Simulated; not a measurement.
# CuPd: a line through an energy map, part 2 of 2

How does the energy of CuPd (Pm-3m, No. 221; 2 atoms in the cell) vary with c/a of the conventional cell, at volume per atom = 13.08 Å³?

DFT LDA, scalar-relativistic, plane waves, PAW.

**9. The run at (13.08 Å³, 1.232)**

input.yaml reads:

```yaml
crystal:
  lattice:
    - [2.7688413148, 0.0, 0.0]
    - [0.0, 2.7688413148, 0.0]
    - [0.0, 0.0, 3.4112124998]
  atoms:
    - { symbol: Cu, position: [0.0, 0.0, 0.0] }
    - { symbol: Pd, position: [0.5, 0.5, 0.5] }
basis:
  ecutwfc: 520.0
kpoints:
  mp_grid: { grid: [16, 16, 16] }
hamiltonian:
  xc: lda
scf:
  occupations: { method: gaussian, width: 0.15 }
output:
  forces: true
  stress: true
  eigenvalues: true
```

On the command line:

```sh
$ dft run input.yaml --threads 1 --pin off --max-ram 2048MiB --backend cpu --events-out ev --progress --plain --runs-dir out
```

Output (excerpt; [...] marks lines left out):

```text
Warning: RAYON_NUM_THREADS=1 ignored (pool sized by the plan → 1); use --threads N
[...]
Pseudopotentials: kind: paw
Pseudopotential: Cu, paw, valence charge 19, recommended cutoff 420 eV (normal), Cu.paw
Pseudopotential: Pd, paw, valence charge 18, recommended cutoff 420 eV (normal), Pd.paw
Functional definition: SPW92
[...]
Crystal: 2 atoms, lattice volume = 26.152 Å³
Basis set: ecut = 520 eV, 709 PW (Γ)
Bands: 23, of which v1, the nominal top of the filled ones, is band 19 counted from 1 (18 counted from 0)
Symmetry: 16 space group operations
Space group: P4/mmm (ITA 123), of the structure as read, at distance tolerance 3.0e-5 Å
k-points: 405 of 4096
[...]
SCF iter   1: F=—  HF=-13400.498564 eV  |F-HF|=—  |Δ(HF+E_count)|=         —  Δρ=1.62e-2  dr2=4.33e-2  ethr=1.77e-3  ⟨swp⟩=5.1  Hψ=38620  notcnv=0
[...]
SCF iter   6: F=-13400.486498 eV  HF=-13400.486499 eV  |F-HF|=3.75e-8  |Δ(HF+E_count)|=   5.99e-8  Δρ=1.43e-5  dr2=4.76e-8  ethr=2.70e-10  ⟨swp⟩=6.2  Hψ=40175  notcnv=0
[...]
SCF converged after 6 iterations
Free energy (F): -13400.486498 eV
[...]
E sigma→0 (E₀):  -13400.479613 eV
Entropy (-TS):   -0.013772 eV (-6.886 meV/atom)
Fermi energy:    18.147068 eV
[...]
--- Forces (eV/Å), atoms counted from 1 ---
  atom   1  Cu    -0.00000000     0.00000000     0.00000000
  atom   2  Pd     0.00000000     0.00000000     0.00000000
[...]
--- Stress (GPa, compression-positive) ---
       -6.837744       0.000000       0.000000
        0.000000      -6.837744       0.000000
        0.000000       0.000000      -7.010518
  P = ⅓ Tr σ = -6.8953 GPa (-68.953 kbar)
--- Band table (eV; the first three rows and the last of 405) ---
  k-point 0: bands = ["-92.8849", "-65.6480", "-50.7044", "-50.6974", "-50.6974", "-31.3955", "-31.3537", "-31.3537", "10.0646", "13.2710", "13.4096", "15.4245", "15.4245", "16.1921", "16.2551", "17.0854", "17.8851", "17.9963", "17.9963", "22.9001", "29.4809", "29.4809", "30.3352"]
[...]
```

Run time: 7.1 s. Hardware: 1 thread of Intel Xeon 6975P-C (Granite Rapids), shared host; peak memory 0.57 GiB.

That is 21 meV/atom from the zero.

**10. Grid point (13.08 Å³, 1.321)**

Changes to input.yaml since step 9:

```diff
@@ -2,5 +2,5 @@
   lattice:
-    - [2.7688413148, 0.0, 0.0]
-    - [0.0, 2.7688413148, 0.0]
-    - [0.0, 0.0, 3.4112124998]
+    - [2.705413025, 0.0, 0.0]
+    - [0.0, 2.705413025, 0.0]
+    - [0.0, 0.0, 3.5730389822]
   atoms:
```

On the command line:

```sh
$ dft run input.yaml --threads 1 --pin off --max-ram 2048MiB --backend cpu --events-out ev --progress --plain --runs-dir out
```

Output (excerpt; [...] marks lines left out):

```text
[...]
SCF converged after 6 iterations
Free energy (F): -13400.481380 eV
[...]
E sigma→0 (E₀):  -13400.474979 eV
Entropy (-TS):   -0.012802 eV (-6.401 meV/atom)
Fermi energy:    18.203250 eV
[...]
--- Forces (eV/Å), atoms counted from 1 ---
  atom   1  Cu     0.00000000     0.00000000     0.00000000
  atom   2  Pd     0.00000000     0.00000000     0.00000000
[...]
--- Stress (GPa, compression-positive) ---
       -6.200156       0.000000       0.000000
        0.000000      -6.200156       0.000000
        0.000000       0.000000      -7.839377
  P = ⅓ Tr σ = -6.7466 GPa (-67.466 kbar)
--- Band table (eV; the first three rows and the last of 405) ---
  k-point 0: bands = ["-92.9063", "-65.6495", "-50.7215", "-50.7158", "-50.7158", "-31.3902", "-31.3293", "-31.3293", "10.0631", "13.2214", "13.3877", "15.5006", "15.5006", "15.9129", "16.4547", "16.9487", "17.9486", "18.0037", "18.0037", "21.7957", "29.0117", "30.3869", "30.3869"]
[...]
```

Wall time 7.5 s (1 thread of Intel Xeon 6975P-C (Granite Rapids), shared host); peak memory 0.57 GiB.

Energy on the map's scale: 24 meV/atom.

**11. The run at (13.08 Å³, 1.416)**

Changes to input.yaml since step 10:

```diff
@@ -2,5 +2,5 @@
   lattice:
-    - [2.705413025, 0.0, 0.0]
-    - [0.0, 2.705413025, 0.0]
-    - [0.0, 0.0, 3.5730389822]
+    - [2.6434290996, 0.0, 0.0]
+    - [0.0, 2.6434290996, 0.0]
+    - [0.0, 0.0, 3.7425669192]
   atoms:
```

On the command line:

```sh
$ dft run input.yaml --threads 1 --pin off --max-ram 2048MiB --backend cpu --events-out ev --progress --plain --runs-dir out
```

Output (excerpt; [...] marks lines left out):

```text
[...]
SCF converged after 6 iterations
Free energy (F): -13400.455416 eV
[...]
E sigma→0 (E₀):  -13400.449703 eV
Entropy (-TS):   -0.011425 eV (-5.713 meV/atom)
Fermi energy:    18.264386 eV
[...]
--- Forces (eV/Å), atoms counted from 1 ---
  atom   1  Cu     0.00000000     0.00000000     0.00000000
  atom   2  Pd     0.00000000    -0.00000000     0.00000000
[...]
--- Stress (GPa, compression-positive) ---
       -4.373775       0.000000       0.000000
        0.000000      -4.373775       0.000000
        0.000000       0.000000     -10.046037
  P = ⅓ Tr σ = -6.2645 GPa (-62.645 kbar)
--- Band table (eV; the first three rows and the last of 405) ---
  k-point 0: bands = ["-92.9271", "-65.6453", "-50.7378", "-50.7326", "-50.7326", "-31.3821", "-31.2898", "-31.2898", "10.0624", "13.1687", "13.3409", "15.6273", "15.6273", "15.6386", "16.6217", "16.7359", "18.0046", "18.0046", "18.0741", "20.8073", "27.7349", "31.3340", "31.3340"]
[...]
```

It took 6.9 s on 1 thread of Intel Xeon 6975P-C (Granite Rapids), shared host; peak memory 0.58 GiB.

On the map this point reads 37 meV/atom.

**12. Point (13.08 Å³, 1.518)**

Changes to input.yaml since step 11:

```diff
@@ -2,5 +2,5 @@
   lattice:
-    - [2.6434290996, 0.0, 0.0]
-    - [0.0, 2.6434290996, 0.0]
-    - [0.0, 0.0, 3.7425669192]
+    - [2.58289246, 0.0, 0.0]
+    - [0.0, 2.58289246, 0.0]
+    - [0.0, 0.0, 3.9200558865]
   atoms:
```

On the command line:

```sh
$ dft run input.yaml --threads 1 --pin off --max-ram 2048MiB --backend cpu --events-out ev --progress --plain --runs-dir out
```

Output (excerpt; [...] marks lines left out):

```text
[...]
SCF converged after 6 iterations
Free energy (F): -13400.388466 eV
[...]
E sigma→0 (E₀):  -13400.383258 eV
Entropy (-TS):   -0.010417 eV (-5.208 meV/atom)
Fermi energy:    18.332712 eV
[...]
--- Forces (eV/Å), atoms counted from 1 ---
  atom   1  Cu    -0.00000000    -0.00000000     0.00000000
  atom   2  Pd     0.00000000    -0.00000000     0.00000000
[...]
--- Stress (GPa, compression-positive) ---
       -0.950961       0.000000       0.000000
        0.000000      -0.950961       0.000000
        0.000000       0.000000     -13.377672
  P = ⅓ Tr σ = -5.0932 GPa (-50.932 kbar)
--- Band table (eV; the first three rows and the last of 405) ---
  k-point 0: bands = ["-92.9396", "-65.6397", "-50.7444", "-50.7406", "-50.7406", "-31.3703", "-31.2411", "-31.2411", "10.0643", "13.1066", "13.2534", "15.3818", "15.7978", "15.7978", "16.4699", "16.7607", "18.0062", "18.0062", "18.2540", "19.9300", "26.5121", "32.3258", "32.3258"]
[...]
```

Wall time 7.1 s (1 thread of Intel Xeon 6975P-C (Granite Rapids), shared host); peak memory 0.57 GiB.

Energy on the map's scale: 70 meV/atom.

**13. The line in numbers**

What follows sums up all 2 parts.

| c/a of the conventional cell | step | energy (meV/atom) | slope (meV/atom per unit) | pressure (GPa) |
| --- | --- | --- | --- | --- |
| 0.870 | 3 | 33 | −405 | −6.33 |
| 0.933 | 4 | 17 | −148 | −7.11 |
| 1.000 | 5 | 12 | 0 | −7.33 |
| 1.072 | 6 | 15 | 66 | −7.20 |
| 1.149 | 7 | 20 | 44 | −7.00 |
| 1.232 | 9 | 21 | 8 | −6.89 |
| 1.321 | 10 | 24 | 68 | −6.75 |
| 1.416 | 11 | 37 | 218 | −6.26 |
| 1.518 | 12 | 70 | 445 | −5.09 |

Energies count from the relaxed crystal. Slopes come from the forces (and the stress, where the cell changes), not from differences of energies.

```csv
run,outcome
"step 8, run with ecutwfc 14.7 Ry, accuracy medium (against step 7)",+13.55 eV/atom; the pressure goes from -7.0 to -28.5 GPa
```

The lowest point of the line is at 1.000, 12 meV/atom from the zero. A fit to energies and slopes at the lowest point and its two neighbours puts the minimum at 1.0000, with a curvature of about 1600 meV/atom per (unit)². The highest point computed, at 1.518, lies 58 meV/atom above the lowest. This is one cut through a surface in two coordinates; the map's lowest point lies off it.
